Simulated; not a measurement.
# CdTe: convergence and cost

Aim, for CdTe: relax the cell with several choices of functional, then relax the cell with several choices of dispersion correction.

Computed with an electronic-structure code (DFT PBE, scalar-relativistic, plane waves, PAW for the base; runs at other levels say so in their headings and inputs, unless a step's input says otherwise).

3 further runs of the same task are left out: 2 that didn't finish, 1 set aside as unsound or not needed.

## 1. The structure to begin with

Symmetry: P3_121, No. 152, trigonal system. The conventional cell has a = 4.625 Å, b = 4.625 Å, c = 10.500 Å, α = 90.00°, β = 90.00°, γ = 120.00°. Cd (site symmetry 2) is surrounded by 4 Te at 2.89 to 2.91 Å. Te (site symmetry 2) has 4 Cd at 2.89 to 2.91 Å as nearest neighbours.

Structure file:

```
Cd Te
1.0
     4.62467    0.00000    0.00000
    -2.31233    4.00508    0.00000
     0.00000    0.00000   10.49998
Cd Te
3 3
Cartesian
  -1.1414 1.9770 7.0000
  1.1709 2.0281 0.0000
  2.2829 0.0000 3.5000
  -1.1495 1.9910 1.7500
  1.1628 2.0141 5.2500
  2.2990 0.0000 8.7500
```

Source of the structure: the Materials Project (structure only). It is taken as it stands there.

## 2. The base input

File input.yaml:

```yaml
crystal:
  lattice:
    - [4.6246684451, 0.0, 0.0]
    - [-2.3123342226, 4.0050803575, 0.0]
    - [0.0, 0.0, 10.499976]
  atoms:
    - { symbol: Cd, position: [0.0, 0.493627, 0.66666667] }
    - { symbol: Cd, position: [0.506373, 0.506373, 0.0] }
    - { symbol: Cd, position: [0.493627, 0.0, 0.33333333] }
    - { symbol: Te, position: [0.0, 0.497123, 0.16666667] }
    - { symbol: Te, position: [0.502877, 0.502877, 0.5] }
    - { symbol: Te, position: [0.497123, 0.0, 0.83333333] }
basis:
  ecutwfc: 420
kpoints:
  mp_grid: { grid: [12, 12, 4] }
hamiltonian:
  xc: pbe
scf:
  occupations: { method: gaussian, width: 0.1 }
output:
  forces: true
  stress: true
  eigenvalues: true
  populations: true
  write_density: true
  write_potential: true
  elf: true
  volumetric_format: npy
```

It was run beforehand and gave: -7617.5625 eV/atom at zero smearing, pressure -0.19 GPa, largest force 0.004 eV/Å, no gap on the mesh, in 7 SCF cycles and 2.7 min.

## 3. Relaxing with functional LDA

File input.yaml:

```yaml
crystal:
  lattice:
    - [4.6246684451, 0.0, 0.0]
    - [-2.3123342226, 4.0050803575, 0.0]
    - [0.0, 0.0, 10.499976]
  atoms:
    - { symbol: Cd, position: [0.0, 0.493627, 0.6666666667] }
    - { symbol: Cd, position: [0.506373, 0.506373, 0.0] }
    - { symbol: Cd, position: [0.493627, 0.0, 0.3333333333] }
    - { symbol: Te, position: [0.0, 0.497123, 0.1666666667] }
    - { symbol: Te, position: [0.502877, 0.502877, 0.5] }
    - { symbol: Te, position: [0.497123, 0.0, 0.8333333333] }
basis:
  ecutwfc: 420
kpoints:
  mp_grid: { grid: [12, 12, 4] }
hamiltonian:
  xc: lda
scf:
  occupations: { method: gaussian, width: 0.1 }
output:
  forces: true
  stress: true
  eigenvalues: true
relax:
  adjacent_minimum: "off"
  f_tol: 0.01
  max_steps: 60
  cell: { stress_tol: 0.05 }
```

Command:

```sh
$ dft run input.yaml --threads 1 --pin off --max-ram 2560MiB --backend cpu --events-out ev --progress --plain --runs-dir out
```

The program printed:

```text
Warning: RAYON_NUM_THREADS=1 ignored (pool sized by the plan → 1); use --threads N
Engine: dft, x86_64-unknown-linux-gnu
Pseudopotentials: kind: paw
Pseudopotential: Cd, paw, valence charge 20, recommended cutoff 420 eV (normal), Cd.paw
Pseudopotential: Te, paw, valence charge 16, recommended cutoff 420 eV (normal), Te.paw
Functional definition: SPW92
  exchange = slater_x
  correlation = pw_c
Crystal: 6 atoms, lattice volume = 194.482 Å³
Basis set: ecut = 420 eV, 3821 PW (Γ)
Bands: 65, of which v1, the nominal top of the filled ones, is band 54 counted from 1 (53 counted from 0)
Symmetry: 6 space group operations
Space group: P3121 (ITA 152), of the structure as read, at distance tolerance 5.8e-5 Å
k-points: 69 of 576 (time reversal used)
Non-local potential: Cd, projectors of the file, l = 0: 3, l = 1: 2, l = 2: 2, l = 3: 1
Non-local potential: Te, projectors of the file, l = 0: 2, l = 1: 2, l = 2: 2, l = 3: 2
PAW form: soft (Blöchl's): semilocal exchange-correlation on the pseudo side does not see the compensation charge
PAW frozen core: Cd, regenerated for the run's functional, and the local potential with it (the file was generated under x = pbe(κ = 0.804, μ = 0.2195149727645171), c = pbe(β = 0.06672455060314922))
PAW frozen core: Te, regenerated for the run's functional, and the local potential with it (the file was generated under x = pbe(κ = 0.804, μ = 0.2195149727645171), c = pbe(β = 0.06672455060314922))
PAW one-centre angular grid: Cd, 590 points (default); XC on 64 Gauss nodes
PAW one-centre angular grid: Te, 590 points (default); XC on 64 Gauss nodes
Initial density: superposition of atomic densities (neutral atoms: chi_scale 0, normalization atom), corrected by the library's trained network
Initial wavefunctions: pseudopotential atomic-orbital guess
Functional: x = slater, c = lda
SCF iter   1: F=—  HF=-44836.698214 eV  |F-HF|=—  |Δ(HF+E_count)|=         —  Δρ=6.62e-3  dr2=5.91e-2  ethr=1.77e-3  ⟨swp⟩=7.7  Hψ=17696  notcnv=0  defer=59
preconditioner: auto → Resta (q_TF=auto, 2.474 Å⁻¹)  ε∞=4.3  [insulator: Δε(μ)=0.491 eV  Ē_g=10.792 eV  σ=0.100 eV  W_gap=0.82  n_scr=50 (ndim 8)  ℏωp=19.6 eV  f_vac=0.062  D(μ)=0.09/eV (n_scr^D=0)  ε∞_Penn≈4.3]
SCF iter   2: F=—  HF=-44836.679777 eV  |F-HF|=—  |Δ(HF+E_count)|=   1.84e-2  Δρ=2.64e-3  dr2=1.13e-2  ethr=5.47e-5  ⟨swp⟩=2.2  Hψ=7777  notcnv=0  defer=75
SCF iter   3: F=—  HF=-44836.677316 eV  |F-HF|=—  |Δ(HF+E_count)|=   2.46e-3  Δρ=8.44e-4  dr2=1.15e-3  ethr=1.04e-5  ⟨swp⟩=2.0  Hψ=4819  notcnv=0  defer=75
SCF iter   4: F=—  HF=-44836.677212 eV  |F-HF|=—  |Δ(HF+E_count)|=   1.04e-4  Δρ=1.97e-4  dr2=7.96e-5  ethr=1.06e-6  ⟨swp⟩=2.4  Hψ=5877  notcnv=0  defer=75
SCF iter   5: F=—  HF=-44836.677360 eV  |F-HF|=—  |Δ(HF+E_count)|=   1.48e-4  Δρ=5.22e-5  dr2=4.65e-6  ethr=7.37e-8  ⟨swp⟩=2.0  Hψ=5856  notcnv=0  defer=75
SCF iter   6: F=—  HF=-44836.677362 eV  |F-HF|=—  |Δ(HF+E_count)|=   2.01e-6  Δρ=9.32e-6  dr2=1.47e-7  ethr=4.30e-9  ⟨swp⟩=2.5  Hψ=6449  notcnv=0  defer=75
SCF iter   7: F=-44836.677362 eV  HF=-44836.677362 eV  |F-HF|=1.75e-10  |Δ(HF+E_count)|=   7.75e-8  Δρ=1.56e-6  dr2=5.81e-9  ethr=9.26e-11  ⟨swp⟩=10.1  Hψ=19235  notcnv=0
SCF 1 converged in 7 iterations: F = -44836.677362 eV  dr2 = 5.81e-9
relax step   1: F+E_penalty+E_count = -44836.67736214 eV  Δ(F+E_penalty+E_count) = +0.000e0 eV  max|allowed force component| = 1.654e-2 eV/Å  Δτ_max = 0.0000 Å  P = -4.201 GPa  Ω = 194.482 Å³  (7 SCF iters, dr2 threshold 1.00e-7 eV, accepted)
Crystal: 6 atoms, lattice volume = 169.135 Å³
Basis set: ecut = 420 eV, 3351 PW (Γ)
Initial density: handed on by an earlier stage of this run
Initial wavefunctions: those handed on with the density
iter 1 solved again at ethr=1.35e-5 eV; its pass at ethr=3.10e-3 eV (dr2=1.46e-2 eV) is discarded
SCF iter   1: F=—  HF=-44836.921709 eV  |F-HF|=—  |Δ(HF+E_count)|=         —  Δρ=3.30e-3  dr2=1.49e-2  ethr=1.35e-5  ⟨swp⟩=2.3  Hψ=26129  notcnv=0
preconditioner: auto → Resta (q_TF=auto, 2.532 Å⁻¹)  ε∞=4.4  [insulator: Δε(μ)=0.197 eV  Ē_g=11.445 eV  σ=0.100 eV  W_gap=0.83  n_scr=50 (ndim 8)  ℏωp=21.0 eV  f_vac=0.009  D(μ)=0.02/eV (n_scr^D=0)  ε∞_Penn≈4.4]
SCF iter   2: F=—  HF=-44836.918681 eV  |F-HF|=—  |Δ(HF+E_count)|=   3.03e-3  Δρ=1.68e-3  dr2=4.57e-3  ethr=1.35e-5  ⟨swp⟩=1.9  Hψ=5577  notcnv=0
SCF iter   3: F=—  HF=-44836.917558 eV  |F-HF|=—  |Δ(HF+E_count)|=   1.12e-3  Δρ=4.59e-4  dr2=3.25e-4  ethr=4.23e-6  ⟨swp⟩=1.5  Hψ=4907  notcnv=0
SCF iter   4: F=—  HF=-44836.917652 eV  |F-HF|=—  |Δ(HF+E_count)|=   9.41e-5  Δρ=1.11e-4  dr2=2.23e-5  ethr=3.01e-7  ⟨swp⟩=2.0  Hψ=7971  notcnv=0
SCF iter   5: F=—  HF=-44836.917652 eV  |F-HF|=—  |Δ(HF+E_count)|=   1.37e-7  Δρ=2.75e-5  dr2=1.24e-6  ethr=2.07e-8  ⟨swp⟩=2.0  Hψ=6248  notcnv=0
SCF iter   6: F=-44836.917652 eV  HF=-44836.917652 eV  |F-HF|=1.38e-8  |Δ(HF+E_count)|=   4.72e-8  Δρ=5.57e-6  dr2=3.42e-8  ethr=5.56e-10  ⟨swp⟩=7.2  Hψ=18455  notcnv=0
SCF 2 converged in 6 iterations: F = -44836.917652 eV  dr2 = 3.42e-8
relax step   2: F+E_penalty+E_count = -44836.91765177 eV  Δ(F+E_penalty+E_count) = -2.403e-1 eV  max|allowed force component| = 1.659e-2 eV/Å  Δτ_max = 0.0003 Å  P = +2.111 GPa  Ω = 169.135 Å³  energy of the carried Pulay correction = +4.621e-3 eV  (6 SCF iters, dr2 threshold 6.00e-7 eV, accepted)
Crystal: 6 atoms, lattice volume = 176.830 Å³
Basis set: ecut = 420 eV, 3471 PW (Γ)
iter 1 solved again at ethr=1.46e-6 eV; its pass at ethr=3.10e-3 eV (dr2=1.58e-3 eV) is discarded
SCF iter   1: F=—  HF=-44836.955448 eV  |F-HF|=—  |Δ(HF+E_count)|=         —  Δρ=1.17e-3  dr2=2.04e-3  ethr=1.46e-6  ⟨swp⟩=3.1  Hψ=24380  notcnv=0
preconditioner: auto → Resta (q_TF=auto, 2.513 Å⁻¹)  ε∞=4.3  [insulator: Δε(μ)=0.680 eV  Ē_g=11.255 eV  σ=0.100 eV  W_gap=0.56  n_scr=50 (ndim 8)  ℏωp=20.5 eV  f_vac=0.019  D(μ)=0.07/eV (n_scr^D=0)  ε∞_Penn≈4.3]
SCF iter   2: F=—  HF=-44836.955036 eV  |F-HF|=—  |Δ(HF+E_count)|=   4.13e-4  Δρ=5.76e-4  dr2=5.69e-4  ethr=1.46e-6  ⟨swp⟩=2.0  Hψ=5497  notcnv=0
SCF iter   3: F=—  HF=-44836.955002 eV  |F-HF|=—  |Δ(HF+E_count)|=   3.33e-5  Δρ=1.78e-4  dr2=5.61e-5  ethr=5.27e-7  ⟨swp⟩=1.0  Hψ=4488  notcnv=0
SCF iter   4: F=—  HF=-44836.954996 eV  |F-HF|=—  |Δ(HF+E_count)|=   6.13e-6  Δρ=4.08e-5  dr2=3.37e-6  ethr=5.19e-8  ⟨swp⟩=2.0  Hψ=6338  notcnv=0
SCF iter   5: F=-44836.954996 eV  HF=-44836.954996 eV  |F-HF|=4.25e-8  |Δ(HF+E_count)|=   1.10e-7  Δρ=1.03e-5  dr2=1.73e-7  ethr=5.56e-10  ⟨swp⟩=7.4  Hψ=19381  notcnv=0
SCF 3 converged in 5 iterations: F = -44836.954996 eV  dr2 = 1.73e-7
relax step   3: F+E_penalty+E_count = -44836.95499593 eV  Δ(F+E_penalty+E_count) = -3.734e-2 eV  max|allowed force component| = 1.787e-3 eV/Å  Δτ_max = 0.0017 Å  P = -0.397 GPa  Ω = 176.830 Å³  energy of the carried Pulay correction = +3.152e-3 eV  (5 SCF iters, dr2 threshold 6.00e-7 eV, accepted)
Crystal: 6 atoms, lattice volume = 175.492 Å³
Basis set: ecut = 420 eV, 3447 PW (Γ)
iter 1 solved again at ethr=2.37e-7 eV; its pass at ethr=3.10e-3 eV (dr2=2.56e-4 eV) is discarded
SCF iter   1: F=—  HF=-44836.956969 eV  |F-HF|=—  |Δ(HF+E_count)|=         —  Δρ=1.90e-4  dr2=5.16e-5  ethr=2.37e-7  ⟨swp⟩=3.0  Hψ=19996  notcnv=0
preconditioner: auto → Kerker (q_TF=auto, 2.516 Å⁻¹)  [metal: Δε(μ)=0.076 eV  Ē_g=11.281 eV  σ=0.100 eV  W_gap=0.38  n_scr=50 (ndim 8)  ℏωp=20.6 eV  f_vac=0.016  D(μ)=0.06/eV (n_scr^D=0)]
SCF iter   2: F=—  HF=-44836.956958 eV  |F-HF|=—  |Δ(HF+E_count)|=   1.06e-5  Δρ=1.02e-4  dr2=1.76e-5  ethr=4.77e-8  ⟨swp⟩=2.0  Hψ=5265  notcnv=0
SCF iter   3: F=—  HF=-44836.956954 eV  |F-HF|=—  |Δ(HF+E_count)|=   4.30e-6  Δρ=3.32e-5  dr2=2.22e-6  ethr=1.63e-8  ⟨swp⟩=1.9  Hψ=4591  notcnv=0
SCF iter   4: F=-44836.956954 eV  HF=-44836.956954 eV  |F-HF|=1.30e-7  |Δ(HF+E_count)|=   3.51e-7  Δρ=1.06e-5  dr2=3.15e-7  ethr=4.12e-10  ⟨swp⟩=4.7  Hψ=19309  notcnv=0
SCF 4 converged in 4 iterations: F = -44836.956954 eV  dr2 = 3.15e-7
relax step   4: F+E_penalty+E_count = -44836.95695360 eV  Δ(F+E_penalty+E_count) = -1.958e-3 eV  max|allowed force component| = 1.310e-3 eV/Å  Δτ_max = 0.0008 Å  P = -0.010 GPa  Ω = 175.492 Å³  energy of the carried Pulay correction = +3.403e-3 eV  (4 SCF iters, dr2 threshold 4.45e-7 eV, accepted)
Initial wavefunctions: pseudopotential atomic-orbital guess (no wavefunctions were taken with the density)
iter 1 solved again at ethr=3.06e-7 eV; its pass at ethr=3.10e-3 eV (dr2=3.31e-4 eV) is discarded
SCF iter   1: F=—  HF=-44836.953483 eV  |F-HF|=—  |Δ(HF+E_count)|=         —  Δρ=1.44e-4  dr2=6.27e-6  ethr=3.06e-7  ⟨swp⟩=3.8  Hψ=29195  notcnv=0
preconditioner: auto → Kerker (q_TF=auto, 2.516 Å⁻¹)  [metal: Δε(μ)=0.075 eV  Ē_g=11.282 eV  σ=0.100 eV  W_gap=0.38  n_scr=50 (ndim 8)  ℏωp=20.6 eV  f_vac=0.015  D(μ)=0.06/eV (n_scr^D=0)]
SCF iter   2: F=—  HF=-44836.953512 eV  |F-HF|=—  |Δ(HF+E_count)|=   2.90e-5  Δρ=6.78e-5  dr2=1.35e-6  ethr=5.80e-9  ⟨swp⟩=2.0  Hψ=7889  notcnv=0
SCF iter   3: F=—  HF=-44836.953512 eV  |F-HF|=—  |Δ(HF+E_count)|=   4.56e-8  Δρ=1.76e-5  dr2=1.38e-7  ethr=1.25e-9  ⟨swp⟩=2.0  Hψ=7758  notcnv=0
SCF iter   4: F=—  HF=-44836.953512 eV  |F-HF|=—  |Δ(HF+E_count)|=   6.57e-9  Δρ=1.90e-6  dr2=6.01e-9  ethr=1.28e-10  ⟨swp⟩=2.0  Hψ=6350  notcnv=0
SCF iter   5: F=—  HF=-44836.953512 eV  |F-HF|=—  |Δ(HF+E_count)|=  5.89e-10  Δρ=8.55e-7  dr2=1.64e-9  ethr=5.57e-12  ⟨swp⟩=2.1  Hψ=5764  notcnv=0
SCF iter   6: F=—  HF=-44836.953512 eV  |F-HF|=—  |Δ(HF+E_count)|=  4.37e-11  Δρ=2.70e-7  dr2=1.88e-10  ethr=1.52e-12  ⟨swp⟩=2.9  Hψ=8822  notcnv=0
SCF iter   7: F=-44836.953512 eV  HF=-44836.953512 eV  |F-HF|=7.28e-12  |Δ(HF+E_count)|=  2.91e-11  Δρ=4.89e-8  dr2=9.01e-12  ethr=1.00e-12  ⟨swp⟩=6.3  Hψ=15766  notcnv=0
SCF 5 converged in 7 iterations: F = -44836.953512 eV  dr2 = 9.01e-12
relax step   5: F+E_penalty+E_count = -44836.95351228 eV  Δ(F+E_penalty+E_count) = +3.441e-3 eV  max|allowed force component| = 1.312e-3 eV/Å  Δτ_max = 0.0000 Å  P = -0.013 GPa  Ω = 175.492 Å³  stress off target by 1.93e-2 GPa  SCF on the basis re-selected at this cell (its energy is not comparable with the rows above)  (7 SCF iters)
basis re-selected at this cell: Δ(F+E_penalty+E_count) = +3.441e-3 eV, ΔP = -0.003 GPa vs the last step (what re-selecting the basis moved, of the pressure what is left beyond the Pulay correction that the steps carried, after the strain that the cell walked since its last selection, with what the two solves' SCF thresholds leave and, on support functions, any second-order correction that the steps lacked; it is no measure of the basis error at this ecutwfc). The dense FFT grid was sized anew with the basis: this SCF ran on 30×30×72 points, the steps before it on 32×32×72, so part of this shift can come from that change (see relax.cell in the input reference). This SCF's stress stands 1.93e-2 GPa from its target on what of the cell is left free (relax.cell.stress_tol is 5.00e-2 GPa) and its largest allowed force component is 1.31e-3 eV/Å (relax.f_tol is 1.00e-2 eV/Å): within both
SCF converged after 7 iterations
Free energy (F): -44836.953512 eV
Harris-Foulkes:  -44836.953512 eV  (|F-HF|=7.28e-12)
Internal energy: -44836.953204 eV  (E = F + TS)
E sigma→0 (E₀):  -44836.953358 eV
Entropy (-TS):   -0.000309 eV (-0.051 meV/atom)
Fermi energy:    9.554724 eV
--- Per-component energies (eV) ---
  E_band       = -2187.663877
  E_kinetic    = 2063.313291
  E_local      = -14571.622526  (includes V_loc(G=0)·N_el)
  E_nonlocal   = -791.737718
  E_hartree    = 7432.841752
  E_xc         = -899.091567
  E_vxc        = -980.117540  (∫ρ·V_xc dr)
  E_paw        = -25373.004340  (= ΣΔE_a)
  E_vpaw       = -2773.182020  (= ΣTr[D̂ρ^β])
  E_aug_tail   = -0.000610  (compensation charges beyond the density's cutoff)
  E_ewald      = -12701.987176
  E_core_change = 4.335690  (= ΣΔE_core)
  E_smearing   = -0.000309  (= −TS)
  E_closure    = 0.000000  (closes the sum)
  Σ components = -44836.953512   (vs F -44836.953512, Δ=0.00e0)
--- Forces (eV/Å), atoms counted from 1 ---
  atom   1  Cd    -0.00065606     0.00113633    -0.00000000
  atom   2  Cd    -0.00065606    -0.00113633     0.00000000
  atom   3  Cd     0.00131213     0.00000000     0.00000000
  atom   4  Te     0.00019491    -0.00033760    -0.00000000
  atom   5  Te     0.00019491     0.00033760     0.00000000
  atom   6  Te    -0.00038983    -0.00000000     0.00000000
  max |Σ_I F_I| component: 2.31e-17 eV/Å
--- Stress (GPa, compression-positive) ---
       -0.009814       0.000000       0.000000
       -0.000000      -0.009814       0.000000
        0.000000       0.000000      -0.019297
  P = ⅓ Tr σ = -0.0130 GPa (-0.130 kbar)
--- Band table (eV; the first three rows and the last of 69) ---
  k-point 0: bands = ["-92.8061", "-92.8061", "-92.8061", "-53.9498", "-53.9497", "-53.9497", "-53.9482", "-53.9482", "-53.9481", "-53.9445", "-53.9445", "-53.9441", "-26.8622", "-26.8622", "-26.8602", "-26.8508", "-26.8508", "-26.8508", "-26.8197", "-26.8197", "-26.8193", "-26.7982", "-26.7970", "-26.7970", "-26.7898", "-26.7885", "-26.7885", "-2.5324", "-1.7957", "-1.7957", "0.7052", "0.7052", "0.8856", "0.8856", "0.9031", "0.9707", "0.9981", "1.0280", "1.0353", "1.0353", "1.0556", "1.0556", "1.1113", "1.2148", "1.2148", "5.2195", "5.2195", "7.3516", "8.7655", "8.7655", "8.8387", "8.8387", "8.9827", "9.4130", "9.5663", "11.8705", "11.8705", "13.5613", "13.5613", "14.1648", "14.1648", "15.3436", "15.7084", "15.8056", "16.0236"]
  k-point 1: bands = ["-92.8061", "-92.8061", "-92.8061", "-53.9498", "-53.9497", "-53.9496", "-53.9482", "-53.9482", "-53.9481", "-53.9446", "-53.9444", "-53.9442", "-26.8627", "-26.8615", "-26.8603", "-26.8508", "-26.8508", "-26.8508", "-26.8198", "-26.8196", "-26.8193", "-26.7981", "-26.7974", "-26.7967", "-26.7896", "-26.7889", "-26.7881", "-2.4750", "-2.0675", "-1.5741", "0.6479", "0.7876", "0.8553", "0.9043", "0.9093", "0.9443", "1.0019", "1.0185", "1.0240", "1.0241", "1.0434", "1.0925", "1.1178", "1.1662", "1.2893", "4.5306", "6.1699", "7.4673", "8.2851", "8.3863", "8.7546", "8.8091", "8.9534", "9.3034", "10.4829", "11.7123", "11.8860", "13.1958", "13.9473", "14.1695", "14.7726", "14.9913", "15.3661", "15.5578", "15.7421"]
  k-point 2: bands = ["-92.8061", "-92.8061", "-92.8061", "-53.9497", "-53.9497", "-53.9496", "-53.9482", "-53.9482", "-53.9482", "-53.9446", "-53.9443", "-53.9443", "-26.8629", "-26.8608", "-26.8608", "-26.8508", "-26.8508", "-26.8507", "-26.8198", "-26.8194", "-26.8194", "-26.7978", "-26.7978", "-26.7967", "-26.7893", "-26.7893", "-26.7880", "-2.3110", "-2.3110", "-1.4873", "0.6275", "0.8419", "0.8756", "0.8756", "0.9094", "0.9094", "1.0114", "1.0114", "1.0150", "1.0150", "1.0463", "1.1049", "1.1364", "1.1364", "1.3339", "4.2685", "7.2555", "7.2555", "7.7976", "7.7976", "8.7548", "8.8811", "8.8811", "9.4911", "11.2587", "11.2587", "11.8780", "13.0758", "14.2202", "14.2450", "14.9357", "14.9357", "15.5117", "15.5117", "15.7217"]
  k-point 68: bands = ["-92.8061", "-92.8061", "-92.8061", "-53.9498", "-53.9498", "-53.9498", "-53.9483", "-53.9483", "-53.9482", "-53.9444", "-53.9444", "-53.9442", "-26.8625", "-26.8625", "-26.8606", "-26.8503", "-26.8503", "-26.8501", "-26.8191", "-26.8190", "-26.8190", "-26.7981", "-26.7974", "-26.7974", "-26.7887", "-26.7882", "-26.7882", "-1.6878", "-1.6878", "-1.6775", "0.7187", "0.9331", "0.9331", "0.9546", "0.9546", "0.9626", "0.9885", "1.0651", "1.0651", "1.0855", "1.0855", "1.0989", "1.3934", "1.5977", "1.5977", "4.2556", "5.2929", "5.2929", "6.4657", "6.4657", "6.6785", "6.6785", "7.7490", "8.6644", "12.0815", "12.0815", "12.1306", "13.3320", "13.9037", "13.9037", "14.6064", "15.6061", "15.8221", "15.8221", "17.2680"]
--- Relaxed structure (4 steps of the walk, 4 accepted, 1 SCFs on fresh bases) ---
  F+E_penalty+E_count = -44836.95351228 eV   max|allowed force component| = 1.312e-3 eV/Å   (the final SCF, on the basis selected at the relaxed cell)
  cell:  # Å, volume = 175.4923 Å³
    - [4.472116843344674, 2.7915299883172716e-11, -2.868502028926213e-17]
    - [-2.2360584216965123, 3.8729667950148032, 1.434251014469398e-17]
    - [-6.512726872718319e-17, -2.4157148008926354e-28, 10.132140917686641]
  atoms:
    - { symbol: Cd, position: [6.521979272527562e-17, 0.4939531303721365, 0.6666666666666665] }
    - { symbol: Cd, position: [0.5060468696278633, 0.5060468696278632, -6.5493942606543285e-21] }
    - { symbol: Cd, position: [0.49395313037213645, -1.7166909012687983e-20, 0.33333333333333326] }
    - { symbol: Te, position: [-5.308399085775338e-17, 0.49687899133093755, 0.1666666666666666] }
    - { symbol: Te, position: [0.5031210086690623, 0.5031210086690622, 0.5] }
    - { symbol: Te, position: [0.49687899133093755, -3.0394801323058826e-20, 0.8333333333333334] }
```

Run time: 11 min. Hardware: 1 thread of Intel Xeon at 2.50GHz (Skylake/Cascade Lake), shared host; peak memory 0.84 GiB.

The steps of the relaxation:

| step | energy from step 1 (eV/cell) | largest force component (eV/Å) | pressure (GPa) | volume (Å³) |
| --- | --- | --- | --- | --- |
| 1 | 0.0000 | 0.0165 | -4.20 | 194.48 |
| 2 | -0.2403 | 0.0166 | 2.11 | 169.13 |
| 3 | -0.2776 | 0.0018 | -0.40 | 176.83 |
| 4 | -0.2796 | 0.0013 | -0.01 | 175.49 |
| 5 | -0.2761 | 0.0013 | -0.01 | 175.49 |

Step 1 is the start. Step 5 repeats the geometry before it on a plane-wave basis chosen anew for that cell, so its energy need not be comparable with the rows above.

|  | before | after | change |
| --- | --- | --- | --- |
| a (Å) | 4.625 | 4.472 | -3.3 % |
| b (Å) | 4.625 | 4.472 | -3.3 % |
| c (Å) | 10.500 | 10.132 | -3.5 % |
| volume (Å³/atom) | 32.41 | 29.25 | -9.8 % |
| shortest distance (Å) | 2.894 | 2.797 | -3.3 % |
| space group (0.01 Å) | P3_121 | P3_121 | same |

The run keeps the 6 symmetry operations of the start, so it could not have lowered the symmetry.

Result: -7472.8256 eV/atom at zero smearing, volume 29.25 Å³/atom and a gap of 0.08 eV on the mesh.

[end of part 1 of 4]
